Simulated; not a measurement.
# ScIr3: a stacking-fault curve

This session takes ScIr3 and sets out to slide the crystal rigidly across a (1 0 0) plane.

Method: DFT PBEsol, scalar-relativistic, plane waves, PAW.

2 further runs of the same task are left out: 2 set aside as unsound or not needed.

## 1. The system as given

The structure is cubic, space group Pm-3m (No. 221). The conventional cell has a = 3.896 Å, b = 3.896 Å, c = 3.896 Å, α = 90.00°, β = 90.00°, γ = 90.00°. Around Sc (site symmetry m-3m) lie 12 Ir at 2.75 Å. Ir (site symmetry 4/mmm) has 4 Sc at 2.75 Å and 8 Ir at 2.75 Å as nearest neighbours.

Coordinates:

```cif
data_structure
_symmetry_space_group_name_H-M 'Pm-3m'
_symmetry_Int_Tables_number 221
_cell_length_a 3.8960
_cell_length_b 3.8960
_cell_length_c 3.8960
_cell_angle_alpha 90.000
_cell_angle_beta 90.000
_cell_angle_gamma 90.000
_cell_volume 59.14
loop_
_atom_site_label
_atom_site_type_symbol
_atom_site_symmetry_multiplicity
_atom_site_Wyckoff_symbol
_atom_site_fract_x
_atom_site_fract_y
_atom_site_fract_z
_atom_site_occupancy
Sc1 Sc 1 a 0.00000 0.00000 0.00000 1
Ir1 Ir 3 c 0.00000 0.50000 0.50000 1
```

It goes back to an entry of the Materials Project, which need not be the stable form.

It is built from the cell relaxed beforehand with the same method (14.78 Å³/atom).

## 2. The reference cell

The cell is repeated 3 times, 12 atoms in all. Reference values: F = -112532.6252 eV; pressure 0.07 GPa; largest force 0.000 eV/Å; gap on the mesh none (metal). It was computed beforehand with the settings of the runs below.

## 3. Next: a stacking-fault curve

The cut lies on the cell's a–b face, a (1 0 0) plane of area 15.18 Å², between layers 1.95 Å apart (Ir, Sc below, Ir above); the cell is 11.7 Å thick. Vector c is tilted by f times 1·a − 1·b (length 5.510 Å) with the atoms' Cartesian places fixed: one unrelaxed fault per cell.

## 4. Point f = 0.167

The input, input.yaml:

```yaml
crystal:
  lattice:
    - [0.0, -3.8960286913, 0.0]
    - [0.0, 0.0, -3.8960286913]
    - [11.688086074, -0.6494679828, 0.6494679828]
  atoms:
    - { symbol: Sc, position: [-0.0416722217, 1.0416722217, 0.2499833333] }
    - { symbol: Sc, position: [-0.0972388883, 1.0972388883, 0.5833166667] }
    - { symbol: Sc, position: [-0.152805555, 1.152805555, 0.91665] }
    - { symbol: Ir, position: [0.347194445, 0.652805555, 0.91665] }
    - { symbol: Ir, position: [0.4583277783, 0.5416722217, 0.2499833333] }
    - { symbol: Ir, position: [0.4027611117, 0.5972388883, 0.5833166667] }
    - { symbol: Ir, position: [0.4861111117, 1.0138888883, 0.0833166667] }
    - { symbol: Ir, position: [0.430544445, 1.069455555, 0.41665] }
    - { symbol: Ir, position: [0.3749777783, 1.1250222217, 0.7499833333] }
    - { symbol: Ir, position: [-0.0138888883, 0.5138888883, 0.0833166667] }
    - { symbol: Ir, position: [-0.069455555, 0.569455555, 0.41665] }
    - { symbol: Ir, position: [-0.1250222217, 0.6250222217, 0.7499833333] }
basis:
  ecutwfc: 420
kpoints:
  mp_grid: { grid: [12, 12, 4] }
hamiltonian:
  xc: pbesol
scf:
  occupations: { method: gaussian, width: 0.15 }
output:
  forces: true
  stress: true
  eigenvalues: true
```

Started as:

```
$ dft run input.yaml --threads 2 --pin off --max-ram 5120MiB --backend cpu --events-out ev --progress --plain --runs-dir out
```

Standard output, shortened:

```text
Warning: RAYON_NUM_THREADS=2 ignored (pool sized by the plan → 2); use --threads N
[...]
Pseudopotentials: kind: paw
Pseudopotential: Sc, paw, valence charge 11, recommended cutoff 420 eV (normal), Sc.paw
Pseudopotential: Ir, paw, valence charge 17, recommended cutoff 420 eV (normal), Ir.paw
Functional definition: PBEsol
[...]
Crystal: 12 atoms, lattice volume = 177.414 Å³
Basis set: ecut = 420 eV, 3507 PW (Γ), exchange–correlation on 54×54×160 points (8 copies of the dense FFT grid, shifted against one another)
Bands: 112, of which v1, the nominal top of the filled ones, is band 93 counted from 1 (92 counted from 0)
Symmetry: 2 space group operations
Space group: Cm (ITA 8), of the structure as read, at distance tolerance 5.6e-5 Å
k-points: 164 of 576 (time reversal used)
[...]
SCF iter   1: F=—  HF=-112530.893876 eV  |F-HF|=—  |Δ(HF+E_count)|=         —  Δρ=8.28e-3  dr2=2.62e-1  ethr=1.77e-3  ⟨swp⟩=4.3  Hψ=55471  notcnv=0
[...]
SCF iter   7: F=-112530.875460 eV  HF=-112530.875460 eV  |F-HF|=1.63e-8  |Δ(HF+E_count)|=   2.81e-8  Δρ=2.34e-6  dr2=2.10e-8  ethr=5.38e-11  ⟨swp⟩=7.6  Hψ=62932  notcnv=0
[...]
SCF converged after 7 iterations
Free energy (F): -112530.875460 eV
[...]
E sigma→0 (E₀):  -112530.814092 eV
Entropy (-TS):   -0.122735 eV (-10.228 meV/atom)
Fermi energy:    21.747982 eV
[...]
--- Forces (eV/Å), atoms counted from 1 ---
  atom   1  Sc     0.45831977    -0.02071707     0.02071707
  atom   2  Sc    -0.04651786    -0.02656829     0.02656829
  atom   3  Sc    -2.51217776    -0.73908162     0.73908162
  atom   4  Ir    -3.66018435    -0.51497360     0.51497360
  atom   5  Ir    -0.09376142    -0.08668406     0.08668406
  atom   6  Ir    -0.04465704    -0.06053660     0.06053660
  atom   7  Ir     2.76338414     0.74854215    -0.70699558
  atom   8  Ir    -0.04287192     0.06705307    -0.06046320
[...]
--- Stress (GPa, compression-positive) ---
       10.259409       3.214561      -3.214561
        3.214561       3.597344       2.477843
       -3.214561       2.477843       3.597344
  P = ⅓ Tr σ = 5.8180 GPa (58.180 kbar)
--- Band table (eV; the first three rows and the last of 164) ---
[...]
```

Run time: 2.5 min. Hardware: 2 threads of Arm Neoverse V1, shared host; peak memory 2.1 GiB.

## 5. f = 0.333

The input, input.yaml:

```yaml
crystal:
  lattice:
    - [0.0, -3.8960286913, 0.0]
    - [0.0, 0.0, -3.8960286913]
    - [11.688086074, -1.2985463628, 1.2985463628]
  atoms:
    - { symbol: Sc, position: [-0.083319445, 1.083319445, 0.2499833333] }
    - { symbol: Sc, position: [-0.194419445, 1.194419445, 0.5833166667] }
    - { symbol: Sc, position: [-0.305519445, 1.305519445, 0.91665] }
    - { symbol: Ir, position: [0.194480555, 0.805519445, 0.91665] }
    - { symbol: Ir, position: [0.416680555, 0.583319445, 0.2499833333] }
    - { symbol: Ir, position: [0.305580555, 0.694419445, 0.5833166667] }
    - { symbol: Ir, position: [0.472230555, 1.027769445, 0.0833166667] }
    - { symbol: Ir, position: [0.361130555, 1.138869445, 0.41665] }
    - { symbol: Ir, position: [0.250030555, 1.249969445, 0.7499833333] }
    - { symbol: Ir, position: [-0.027769445, 0.527769445, 0.0833166667] }
    - { symbol: Ir, position: [-0.138869445, 0.638869445, 0.41665] }
    - { symbol: Ir, position: [-0.249969445, 0.749969445, 0.7499833333] }
basis:
  ecutwfc: 420
kpoints:
  mp_grid: { grid: [12, 12, 4] }
hamiltonian:
  xc: pbesol
scf:
  occupations: { method: gaussian, width: 0.15 }
output:
  forces: true
  stress: true
  eigenvalues: true
```

Started as:

```
$ dft run input.yaml --threads 2 --pin off --max-ram 5120MiB --backend cpu --events-out ev --progress --plain --runs-dir out
```

Standard output, shortened:

```text
Warning: RAYON_NUM_THREADS=2 ignored (pool sized by the plan → 2); use --threads N
[...]
[... 4 set-up lines as earlier in the session ...]
[...]
Crystal: 12 atoms, lattice volume = 177.414 Å³
Basis set: ecut = 420 eV, 3499 PW (Γ), exchange–correlation on 54×54×160 points (8 copies of the dense FFT grid, shifted against one another)
Bands: 112, of which v1, the nominal top of the filled ones, is band 93 counted from 1 (92 counted from 0)
[... 2 set-up lines as earlier in the session ...]
k-points: 164 of 576 (time reversal used)
[...]
SCF converged after 7 iterations
Free energy (F): -112530.748592 eV
[...]
E sigma→0 (E₀):  -112530.690277 eV
Entropy (-TS):   -0.116632 eV (-9.719 meV/atom)
Fermi energy:    21.744601 eV
[...]
--- Forces (eV/Å), atoms counted from 1 ---
  atom   1  Sc     0.67813915    -0.17188979     0.17188979
  atom   2  Sc    -0.02726088     0.03566603    -0.03566603
  atom   3  Sc    -2.70753074     0.63054614    -0.63054614
  atom   4  Ir    -3.43050729     0.31765747    -0.31765747
  atom   5  Ir    -0.08957157    -0.34886672     0.34886672
  atom   6  Ir    -0.04707657     0.12039124    -0.12039124
  atom   7  Ir     2.69026768    -0.15730341     0.60308483
  atom   8  Ir    -0.07985620     0.00425316     0.00693759
[...]
--- Stress (GPa, compression-positive) ---
       11.016369      -3.369026       3.369026
       -3.369026       3.324707       2.544639
        3.369026       2.544639       3.324707
  P = ⅓ Tr σ = 5.8886 GPa (58.886 kbar)
--- Band table (eV; the first three rows and the last of 164) ---
[...]
```

It took 2.5 min on 2 threads of Arm Neoverse V1, shared host; peak memory 2.1 GiB.

## 6. Point f = 0.500

The input, input.yaml:

```yaml
crystal:
  lattice:
    - [0.0, -3.8960286913, 0.0]
    - [0.0, 0.0, -3.8960286913]
    - [11.688086074, -1.9480143456, 1.9480143456]
  atoms:
    - { symbol: Sc, position: [-0.1249916667, 1.1249916667, 0.2499833333] }
    - { symbol: Sc, position: [-0.2916583333, 1.2916583333, 0.5833166667] }
    - { symbol: Sc, position: [-0.458325, 1.458325, 0.91665] }
    - { symbol: Ir, position: [0.041675, 0.958325, 0.91665] }
    - { symbol: Ir, position: [0.3750083333, 0.6249916667, 0.2499833333] }
    - { symbol: Ir, position: [0.2083416667, 0.7916583333, 0.5833166667] }
    - { symbol: Ir, position: [0.4583416667, 1.0416583333, 0.0833166667] }
    - { symbol: Ir, position: [0.291675, 1.208325, 0.41665] }
    - { symbol: Ir, position: [0.1250083333, 1.3749916667, 0.7499833333] }
    - { symbol: Ir, position: [-0.0416583333, 0.5416583333, 0.0833166667] }
    - { symbol: Ir, position: [-0.208325, 0.708325, 0.41665] }
    - { symbol: Ir, position: [-0.3749916667, 0.8749916667, 0.7499833333] }
basis:
  ecutwfc: 420
kpoints:
  mp_grid: { grid: [12, 12, 4] }
hamiltonian:
  xc: pbesol
scf:
  occupations: { method: gaussian, width: 0.15 }
output:
  forces: true
  stress: true
  eigenvalues: true
```

Started as:

```
$ dft run input.yaml --threads 2 --pin off --max-ram 5120MiB --backend cpu --events-out ev --progress --plain --runs-dir out
```

Standard output, shortened:

```text
Warning: crystal.symmetry: narrowed to the stabiliser of the k-point mesh — unitary ops 16 → 4; excluded 12 operations that carry a point of the 12×12×4 mesh (shift [0, 0, 0]) off the mesh (the run samples exactly the mesh kpoints.mp_grid names, as under crystal.symmetry.detect: false, [...]
Warning: RAYON_NUM_THREADS=2 ignored (pool sized by the plan → 2); use --threads N
[...]
[... 4 set-up lines as earlier in the session ...]
[...]
Crystal: 12 atoms, lattice volume = 177.414 Å³
Basis set: ecut = 420 eV, 3515 PW (Γ), exchange–correlation on 54×54×162 points (8 copies of the dense FFT grid, shifted against one another)
Bands: 112, of which v1, the nominal top of the filled ones, is band 93 counted from 1 (92 counted from 0)
Symmetry: 4 space group operations
k-points: 164 of 576
[...]
SCF iter   1: F=—  HF=-112532.303552 eV  |F-HF|=—  |Δ(HF+E_count)|=         —  Δρ=7.82e-3  dr2=1.03e-1  ethr=1.77e-3  ⟨swp⟩=4.4  Hψ=55100  notcnv=0
[...]
SCF iter   7: F=-112532.287527 eV  HF=-112532.287527 eV  |F-HF|=5.92e-9  |Δ(HF+E_count)|=   1.19e-8  Δρ=1.35e-6  dr2=7.61e-9  ethr=5.38e-11  ⟨swp⟩=7.0  Hψ=60444  notcnv=0
[...]
SCF converged after 7 iterations
Free energy (F): -112532.287527 eV
[...]
E sigma→0 (E₀):  -112532.225828 eV
Entropy (-TS):   -0.123396 eV (-10.283 meV/atom)
Fermi energy:    21.713001 eV
[...]
--- Forces (eV/Å), atoms counted from 1 ---
  atom   1  Sc     0.83562011     0.00004924    -0.00004924
  atom   2  Sc     0.00000000     0.00000000     0.00000000
  atom   3  Sc    -0.83562011    -0.00004924     0.00004924
  atom   4  Ir     0.40116498     0.00076023    -0.00076023
  atom   5  Ir    -0.40116498    -0.00076023     0.00076023
  atom   6  Ir     0.00000000     0.00000000     0.00000000
  atom   7  Ir     0.00000000     0.00035040     0.00035040
  atom   8  Ir    -0.11291957     0.00014047     0.00023036
[...]
--- Stress (GPa, compression-positive) ---
        1.646500       0.000380      -0.000380
        0.000380      -0.008018      -0.001590
       -0.000380      -0.001590      -0.008018
  P = ⅓ Tr σ = 0.5435 GPa (5.435 kbar)
--- Band table (eV; the first three rows and the last of 164) ---
[...]
```

Run time: 84 s. Hardware: 2 threads of Arm Neoverse V1, shared host; peak memory 2.1 GiB.

(Continued in part 2 of 2.)
